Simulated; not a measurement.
# Rh: random displacements

This session takes Rh and sets out to see what random moves of the atoms cost.

Program: an electronic-structure code. Level of theory: DFT PBE, scalar-relativistic, plane waves, PAW. These are calculated values, not measurements.

1 further run of the same task is left out (it didn't finish).

## Step 1: Starting point

It takes space group Fm-3m (No. 225, cubic). The conventional cell has a = 3.803 Å, b = 3.803 Å, c = 3.803 Å, α = 90.00°, β = 90.00°, γ = 90.00°. Rh (site symmetry m-3m) is surrounded by 12 Rh at 2.69 Å.

As a file:

```cif
data_structure
_symmetry_space_group_name_H-M 'P 1'
_symmetry_Int_Tables_number 1
_cell_length_a 5.3784
_cell_length_b 5.3784
_cell_length_c 5.3784
_cell_angle_alpha 60.000
_cell_angle_beta 60.000
_cell_angle_gamma 60.000
_cell_volume 110.01
loop_
_atom_site_label
_atom_site_type_symbol
_atom_site_fract_x
_atom_site_fract_y
_atom_site_fract_z
_atom_site_occupancy
Rh1 Rh 0.50000 0.00000 0.50000 1
Rh2 Rh 0.50000 0.50000 0.50000 1
Rh3 Rh 0.00000 0.00000 0.50000 1
Rh4 Rh 0.00000 0.50000 0.50000 1
Rh5 Rh 0.50000 0.00000 0.00000 1
Rh6 Rh 0.50000 0.50000 0.00000 1
Rh7 Rh 0.00000 0.00000 0.00000 1
Rh8 Rh 0.00000 0.50000 0.00000 1
```

No relaxation comes first: the listed cell is the starting point.

## Step 2: Zero of the scan

The input, input.yaml:

```yaml
crystal:
  lattice:
    - [0.0, 3.8031, -3.8031]
    - [3.8031, 3.8031, 0.0]
    - [3.8031, 0.0, -3.8031]
  atoms:
    - { symbol: Rh, position: [0.5, 0.0, 0.5] }
    - { symbol: Rh, position: [0.5, 0.5, 0.5] }
    - { symbol: Rh, position: [0.0, 0.0, 0.5] }
    - { symbol: Rh, position: [0.0, 0.5, 0.5] }
    - { symbol: Rh, position: [0.5, 0.0, 0.0] }
    - { symbol: Rh, position: [0.5, 0.5, 0.0] }
    - { symbol: Rh, position: [0.0, 0.0, 0.0] }
    - { symbol: Rh, position: [0.0, 0.5, 0.0] }
basis:
  ecutwfc: 420
kpoints:
  mp_grid: { grid: [12, 12, 12] }
hamiltonian:
  xc: pbe
scf:
  occupations: { method: gaussian, width: 0.15 }
output:
  forces: true
  stress: true
  eigenvalues: true
  write_density: true
  write_potential: true
  elf: true
  volumetric_format: npy
```

On the command line:

```console
dft run input.yaml --threads 2 --pin off --max-ram 5120MiB --backend cpu --events-out ev --progress --plain --runs-dir out
```

What it wrote (excerpt; [...] marks lines left out):

```text
Warning: RAYON_NUM_THREADS=2 ignored (pool sized by the plan → 2); use --threads N
[...]
Pseudopotentials: kind: paw
Pseudopotential: Rh, paw, valence charge 17, recommended cutoff 420 eV (normal), Rh.paw
Functional definition: PBE
[...]
Crystal: 8 atoms, lattice volume = 110.013 Å³
Basis set: ecut = 420 eV, 2109 PW (Γ), exchange–correlation on 72×72×72 points (8 copies of the dense FFT grid, shifted against one another)
Bands: 82, of which v1, the nominal top of the filled ones, is band 68 counted from 1 (67 counted from 0)
Symmetry: 384 space group operations
Space group: Fm-3m (ITA 225), of the structure as read, at distance tolerance 4.8e-5 Å
k-points: 72 of 1728
[...]
SCF iter   1: F=—  HF=-51223.124715 eV  |F-HF|=—  |Δ(HF+E_count)|=         —  Δρ=2.77e-3  dr2=2.26e-3  ethr=1.77e-3  ⟨swp⟩=5.2  Hψ=18864  notcnv=0  defer=40
[...]
SCF iter   6: F=-51223.130582 eV  HF=-51223.130582 eV  |F-HF|=4.06e-9  |Δ(HF+E_count)|=   2.21e-8  Δρ=3.59e-6  dr2=8.62e-9  ethr=7.18e-11  ⟨swp⟩=9.0  Hψ=35408  notcnv=0
[...]
SCF converged after 6 iterations
Free energy (F): -51223.130582 eV
[...]
E sigma→0 (E₀):  -51223.074084 eV
Entropy (-TS):   -0.112996 eV (-14.124 meV/atom)
Fermi energy:    22.381810 eV
[...]
--- Forces (eV/Å), atoms counted from 1 ---
  atom   1  Rh     0.00000000     0.00000000    -0.00000000
  atom   2  Rh     0.00000000     0.00000000    -0.00000000
  atom   3  Rh     0.00000000     0.00000000    -0.00000000
  atom   4  Rh     0.00000000     0.00000000     0.00000000
  atom   5  Rh     0.00000000     0.00000000     0.00000000
  atom   6  Rh     0.00000000     0.00000000     0.00000000
  atom   7  Rh     0.00000000     0.00000000    -0.00000000
  atom   8  Rh     0.00000000    -0.00000000    -0.00000000
[...]
--- Stress (GPa, compression-positive) ---
        5.792600      -0.000000       0.000000
       -0.000000       5.792600      -0.000000
        0.000000       0.000000       5.792600
  P = ⅓ Tr σ = 5.7926 GPa (57.926 kbar)
--- Band table (eV; the first three rows and the last of 72) ---
[...]
```

It took 26 s on 2 threads of Arm Neoverse V2, shared host; peak memory 0.68 GiB.

Density in a lattice plane of the grid's cell (edges 5.38 and 5.38 Å, at 0.000 of the third edge), which holds Rh.

Ten even steps from ' ' (0.28 e/Å³) to '@' (15.12 e/Å³):
```
####++--..          ::++####++--..        ..::++
======::..            ::--====::..            ::
........                ........                
                                                
                                                
                                                
..                ........                ......
==::            ..::====--::            ..::====
##++::          ..--**####++::          ..--**%%
@@%%++::          ::++%%@@%%++::          ::++%%
##%%**--..          ::++####**--..          ::++
======::..            ::--====::..            ::
........                ........                
                                                
                                                
                                                
..                ........                ......
==::            ..::====--::            ..::====
##++::..        ..--++####++::          ..--++##
@@%%++::          ::++%%@@%%++::          ::++%%
```
Columns run along the first of these edges and rows up along the second, over one cell in 24 and 20 even steps from the bottom left corner. Atoms in the plane (fractional): Rh at (0.50, 0.50), Rh at (0.00, 0.50), Rh at (0.50, 0.00), Rh at (0.00, 0.00).

ELF in the same plane.

Values, 12 rows by 12 columns:
```
0.73 0.73 0.47 0.23 0.23 0.47 0.72 0.73 0.47 0.23 0.24 0.48
0.36 0.47 0.34 0.23 0.27 0.24 0.36 0.47 0.34 0.23 0.26 0.24
0.26 0.23 0.23 0.27 0.23 0.23 0.26 0.23 0.23 0.27 0.23 0.23
0.34 0.23 0.27 0.23 0.34 0.47 0.34 0.23 0.27 0.23 0.34 0.47
0.73 0.47 0.24 0.23 0.47 0.73 0.73 0.47 0.23 0.23 0.47 0.73
0.77 0.72 0.36 0.26 0.34 0.73 0.77 0.73 0.34 0.26 0.36 0.72
0.73 0.73 0.47 0.23 0.23 0.47 0.73 0.73 0.47 0.23 0.24 0.47
0.34 0.47 0.34 0.23 0.27 0.23 0.34 0.47 0.34 0.23 0.27 0.23
0.26 0.23 0.23 0.27 0.23 0.23 0.26 0.23 0.23 0.27 0.23 0.23
0.36 0.24 0.26 0.23 0.34 0.47 0.36 0.24 0.27 0.23 0.34 0.47
0.73 0.48 0.24 0.23 0.47 0.73 0.72 0.47 0.23 0.23 0.47 0.73
0.77 0.73 0.36 0.26 0.34 0.73 0.77 0.73 0.34 0.26 0.36 0.73
```
Columns run along the first of these edges and rows up along the second, over one cell in 12 and 12 even steps from the bottom left corner. Atoms in the plane (fractional): Rh at (0.50, 0.50), Rh at (0.00, 0.50), Rh at (0.50, 0.00), Rh at (0.00, 0.00).

Both are smooth fields of the valence electrons: close to the nuclei they are not physical.

The cell is repeated 8 times, 8 atoms in all. Reference values: F = -51223.1306 eV; pressure 5.79 GPa; largest force 0.000 eV/Å; gap on the mesh none (metal).

## Step 3: The scan: random displacements

All atoms are moved at random with no net shift, in some cells together with a random strain.

## Step 4: At rms move = 0.324 Å

The input, input.yaml:

```yaml
crystal:
  lattice:
    - [-0.0105847426, 3.7824661497, -3.7740549508]
    - [3.7626982467, 3.7659061709, -0.0059752363]
    - [3.7573945954, 0.0112788876, -3.7521913206]
  atoms:
    - { symbol: Rh, position: [0.4898103341, 0.0325006686, 0.5060452079] }
    - { symbol: Rh, position: [0.454625585, 0.5245673255, 0.5068971284] }
    - { symbol: Rh, position: [0.0655741995, 0.0462098697, 0.3918455738] }
    - { symbol: Rh, position: [-0.0356944393, 0.5313169095, 0.5549402063] }
    - { symbol: Rh, position: [0.4937549518, 0.0408823882, 0.0071059617] }
    - { symbol: Rh, position: [0.5638987291, 0.4026908093, 0.0067521785] }
    - { symbol: Rh, position: [-0.027575091, -0.0193234451, 0.0224124852] }
    - { symbol: Rh, position: [-0.0043942691, 0.4411554743, 0.0040012581] }
basis:
  ecutwfc: 420
kpoints:
  mp_grid: { grid: [12, 12, 12] }
hamiltonian:
  xc: pbe
scf:
  occupations: { method: gaussian, width: 0.15 }
output:
  forces: true
  stress: true
  eigenvalues: true
```

On the command line:

```console
dft run input.yaml --threads 2 --pin off --max-ram 5120MiB --backend cpu --events-out ev --progress --plain --runs-dir out
```

What it wrote (excerpt; [...] marks lines left out):

```text
Warning: RAYON_NUM_THREADS=2 ignored (pool sized by the plan → 2); use --threads N
[...]
Pseudopotentials: kind: paw
Pseudopotential: Rh, paw, valence charge 17, recommended cutoff 420 eV (normal), Rh.paw
Functional definition: PBE
[...]
Crystal: 8 atoms, lattice volume = 106.710 Å³
Basis set: ecut = 420 eV, 2085 PW (Γ), exchange–correlation on 72×72×72 points (8 copies of the dense FFT grid, shifted against one another)
Bands: 82, of which v1, the nominal top of the filled ones, is band 68 counted from 1 (67 counted from 0)
Symmetry: 1 space group operations
Space group: P1 (ITA 1), of the structure as read, at distance tolerance 4.7e-5 Å
k-points: 868 of 1728 (time reversal used)
[...]
SCF iter   1: F=—  HF=-51214.466437 eV  |F-HF|=—  |Δ(HF+E_count)|=         —  Δρ=1.76e-2  dr2=1.90e-1  ethr=1.77e-3  ⟨swp⟩=5.0  Hψ=252071  notcnv=0  defer=603
[...]
SCF iter   7: F=-51214.450899 eV  HF=-51214.450899 eV  |F-HF|=1.88e-8  |Δ(HF+E_count)|=  6.11e-10  Δρ=7.34e-6  dr2=4.31e-8  ethr=7.35e-11  ⟨swp⟩=8.8  Hψ=258087  notcnv=0
[...]
SCF converged after 7 iterations
Free energy (F): -51214.450899 eV
[...]
E sigma→0 (E₀):  -51214.386788 eV
Entropy (-TS):   -0.128223 eV (-16.028 meV/atom)
Fermi energy:    23.512051 eV
[...]
--- Forces (eV/Å), atoms counted from 1 ---
  atom   1  Rh     0.43859885    -2.65276252    -2.54393459
  atom   2  Rh    -0.74124635     2.47491455    -1.54776958
  atom   3  Rh     6.97572879    -9.76794478    -5.92301946
  atom   4  Rh    -4.55686034     1.48041835     3.92835608
  atom   5  Rh   -10.49605146    -1.95564205     0.14708900
  atom   6  Rh     9.74041900     3.84458011     6.44420545
  atom   7  Rh    -6.86874948    -0.12785232    -3.42804127
  atom   8  Rh     5.50817576     6.70430903     2.92318037
[...]
--- Stress (GPa, compression-positive) ---
       49.402453      -2.353152       0.410713
       -2.353152      66.152172       7.000485
        0.410712       7.000484      63.226736
  P = ⅓ Tr σ = 59.5938 GPa (595.938 kbar)
--- Band table (eV; the first three rows and the last of 868) ---
[...]
```

Wall time 6.4 min (2 threads of Arm Neoverse V2, shared host); peak memory 4.4 GiB.

## Step 5: At rms move = 0.206 Å

The input, input.yaml:

```yaml
crystal:
  lattice:
    - [0.0, 3.8031, -3.8031]
    - [3.8031, 3.8031, 0.0]
    - [3.8031, 0.0, -3.8031]
  atoms:
    - { symbol: Rh, position: [0.5117733361, 0.0068908756, 0.5279662432] }
    - { symbol: Rh, position: [0.4765440625, 0.4728571383, 0.4990547127] }
    - { symbol: Rh, position: [-0.0484752887, -0.0242335516, 0.5080600739] }
    - { symbol: Rh, position: [0.0439777034, 0.4905718975, 0.4933415193] }
    - { symbol: Rh, position: [0.490548889, 0.0309129416, 0.0109723486] }
    - { symbol: Rh, position: [0.5373460646, 0.5153518021, -0.0164907879] }
    - { symbol: Rh, position: [0.0011846154, 0.004158106, -0.0135028809] }
    - { symbol: Rh, position: [-0.0128993822, 0.5034907905, -0.0094012289] }
basis:
  ecutwfc: 420
kpoints:
  mp_grid: { grid: [12, 12, 12] }
hamiltonian:
  xc: pbe
scf:
  occupations: { method: gaussian, width: 0.15 }
output:
  forces: true
  stress: true
  eigenvalues: true
```

On the command line:

```console
dft run input.yaml --threads 2 --pin off --max-ram 5120MiB --backend cpu --events-out ev --progress --plain --runs-dir out
```

What it wrote (excerpt; [...] marks lines left out):

```text
Warning: RAYON_NUM_THREADS=2 ignored (pool sized by the plan → 2); use --threads N
[...]
Pseudopotentials: kind: paw
Pseudopotential: Rh, paw, valence charge 17, recommended cutoff 420 eV (normal), Rh.paw
Functional definition: PBE
[...]
Crystal: 8 atoms, lattice volume = 110.013 Å³
Basis set: ecut = 420 eV, 2109 PW (Γ), exchange–correlation on 72×72×72 points (8 copies of the dense FFT grid, shifted against one another)
Bands: 82, of which v1, the nominal top of the filled ones, is band 68 counted from 1 (67 counted from 0)
Symmetry: 1 space group operations
Space group: P1 (ITA 1), of the structure as read, at distance tolerance 4.8e-5 Å
k-points: 868 of 1728 (time reversal used)
[...]
SCF iter   1: F=—  HF=-51220.173563 eV  |F-HF|=—  |Δ(HF+E_count)|=         —  Δρ=1.02e-2  dr2=6.82e-2  ethr=1.77e-3  ⟨swp⟩=5.0  Hψ=239498  notcnv=0  defer=579
[...]
SCF iter   7: F=-51220.176048 eV  HF=-51220.176048 eV  |F-HF|=1.92e-8  |Δ(HF+E_count)|=   2.49e-8  Δρ=6.43e-6  dr2=3.66e-8  ethr=7.35e-11  ⟨swp⟩=8.6  Hψ=252682  notcnv=0
[...]
SCF converged after 7 iterations
Free energy (F): -51220.176048 eV
[...]
E sigma→0 (E₀):  -51220.108572 eV
Entropy (-TS):   -0.134952 eV (-16.869 meV/atom)
Fermi energy:    22.511133 eV
[...]
--- Forces (eV/Å), atoms counted from 1 ---
  atom   1  Rh    -2.94697752    -4.26173545     3.53739424
  atom   2  Rh     2.87413298     5.22890456    -2.38837390
  atom   3  Rh     0.80268175     5.46264974    -3.66695689
  atom   4  Rh    -1.29927064    -3.48226193     3.99913424
  atom   5  Rh     0.14699856    -1.23358254    -0.73996448
  atom   6  Rh    -0.27147917    -2.28934992     1.86310229
  atom   7  Rh    -0.39549754    -0.45969605    -0.51094017
  atom   8  Rh     1.08939701     1.03507978    -2.09337522
[...]
--- Stress (GPa, compression-positive) ---
       15.450993       2.996205       2.414437
        2.996205      26.971630     -11.303497
        2.414437     -11.303500      25.349601
  P = ⅓ Tr σ = 22.5907 GPa (225.907 kbar)
--- Band table (eV; the first three rows and the last of 868) ---
[...]
```

It took 6.4 min on 2 threads of Arm Neoverse V2, shared host; peak memory 4.5 GiB.

## Step 6: At rms move = 0.288 Å

The input, input.yaml:

```yaml
crystal:
  lattice:
    - [-0.0886050606, 3.6818579771, -3.7304426022]
    - [3.8367166536, 3.6105231115, 0.0172701951]
    - [3.8844408912, -0.0649944326, -3.7068319742]
  atoms:
    - { symbol: Rh, position: [0.5420974025, -0.0103136656, 0.4698096066] }
    - { symbol: Rh, position: [0.486706366, 0.5082686269, 0.4993625598] }
    - { symbol: Rh, position: [-0.0132942979, 0.0611509185, 0.5453770542] }
    - { symbol: Rh, position: [0.0195271199, 0.5177880896, 0.4627039611] }
    - { symbol: Rh, position: [0.5372653243, -0.045807622, -0.0088295653] }
    - { symbol: Rh, position: [0.466272128, 0.5483918547, 0.0137327683] }
    - { symbol: Rh, position: [-0.0013937577, -0.0624882966, -0.0300035885] }
    - { symbol: Rh, position: [-0.0371802849, 0.4830100945, 0.0478472038] }
basis:
  ecutwfc: 420
kpoints:
  mp_grid: { grid: [12, 12, 12] }
hamiltonian:
  xc: pbe
scf:
  occupations: { method: gaussian, width: 0.15 }
output:
  forces: true
  stress: true
  eigenvalues: true
```

On the command line:

```console
dft run input.yaml --threads 2 --pin off --max-ram 5120MiB --backend cpu --events-out ev --progress --plain --runs-dir out
```

What it wrote:

```text
Warning: RAYON_NUM_THREADS=2 ignored (pool sized by the plan → 2); use --threads N
Engine: dft, aarch64-unknown-linux-gnu
Pseudopotentials: kind: paw
Pseudopotential: Rh, paw, valence charge 17, recommended cutoff 420 eV (normal), Rh.paw
Functional definition: PBE
  parameter kappa = 0.804
  parameter beta = 0.06672455060314922
  exchange = pbe_x(kappa = kappa, mu = beta*pi^2/3)
  correlation = pbe_c(beta = beta)
Crystal: 8 atoms, lattice volume = 107.046 Å³
Basis set: ecut = 420 eV, 2089 PW (Γ), exchange–correlation on 72×72×72 points (8 copies of the dense FFT grid, shifted against one another)
Bands: 82, of which v1, the nominal top of the filled ones, is band 68 counted from 1 (67 counted from 0)
Symmetry: 1 space group operations
Space group: P1 (ITA 1), of the structure as read, at distance tolerance 4.7e-5 Å
k-points: 868 of 1728 (time reversal used)
Non-local potential: Rh, projectors of the file, l = 0: 3, l = 1: 2, l = 2: 2, l = 3: 1
PAW form: soft (Blöchl's): semilocal exchange-correlation on the pseudo side does not see the compensation charge
PAW one-centre angular grid: Rh, 590 points (default); XC on 64 Gauss nodes
Initial density: superposition of atomic densities (neutral atoms: chi_scale 0, normalization atom), corrected by the library's trained network
Initial wavefunctions: pseudopotential atomic-orbital guess
Functional: x = pbe(κ = 0.804, μ = 0.2195149727645171), c = pbe(β = 0.06672455060314922)
SCF iter   1: F=—  HF=-51216.107799 eV  |F-HF|=—  |Δ(HF+E_count)|=         —  Δρ=1.43e-2  dr2=9.53e-2  ethr=1.77e-3  ⟨swp⟩=5.0  Hψ=251352  notcnv=0  defer=567
preconditioner: auto → Kerker (q_TF=auto, 2.839 Å⁻¹)  [metal: Δε(μ)=0.000 eV  Ē_g=6.977 eV  σ=0.150 eV  W_gap=0.00  n_scr=46 (ndim 8)  ℏωp=30.5 eV  f_vac=0.000  D(μ)=12.05/eV (n_scr^D=168)]
SCF iter   2: F=—  HF=-51216.102086 eV  |F-HF|=—  |Δ(HF+E_count)|=   5.71e-3  Δρ=6.92e-3  dr2=2.14e-2  ethr=7.01e-5  ⟨swp⟩=1.0  Hψ=82462  notcnv=0  defer=567
SCF iter   3: F=—  HF=-51216.101049 eV  |F-HF|=—  |Δ(HF+E_count)|=   1.04e-3  Δρ=1.05e-3  dr2=5.38e-4  ethr=1.57e-5  ⟨swp⟩=1.2  Hψ=73446  notcnv=0  defer=567
SCF iter   4: F=—  HF=-51216.101133 eV  |F-HF|=—  |Δ(HF+E_count)|=   8.46e-5  Δρ=1.81e-4  dr2=2.80e-5  ethr=3.96e-7  ⟨swp⟩=2.2  Hψ=102020  notcnv=0  defer=567
SCF iter   5: F=—  HF=-51216.101131 eV  |F-HF|=—  |Δ(HF+E_count)|=   2.71e-6  Δρ=7.01e-5  dr2=4.67e-6  ethr=2.06e-8  ⟨swp⟩=2.6  Hψ=119910  notcnv=0  defer=567
SCF iter   6: F=—  HF=-51216.101130 eV  |F-HF|=—  |Δ(HF+E_count)|=   4.78e-7  Δρ=1.67e-5  dr2=3.35e-7  ethr=3.43e-9  ⟨swp⟩=2.0  Hψ=99896  notcnv=0  defer=567
```

It took 5.1 min on 2 threads of Arm Neoverse V2, shared host.

Time ran out before the run ended; nothing from it is used below.

## Step 7: The scan collected

Collected from the runs (energy zero: the undisturbed cell):

| rms move (Å) | ΔE (meV/atom) | largest force (eV/Å) | shortest distance (Å) | pressure (GPa) |
| --- | --- | --- | --- | --- |
| 0.000 | 0.0 | 0.00 | 2.69 | 5.8 |
| 0.206 | 369.3 | 6.63 | 2.24 | 22.6 |
| 0.324 | 1085.0 | 13.38 | 2.10 | 59.6 |

## Step 8: What came out

| quantity | value |
| --- | --- |
| costliest cell | 1085.0 meV/atom at an rms move of 0.324 Å |

What this shows: The cost runs from 369.3 to 1085.0 meV/atom. Energy over the square of the rms move lies between 8.7 and 10.4 eV/Å² per atom; a harmonic solid under isotropic random moves would keep it roughly constant, while strain and close contacts change it.
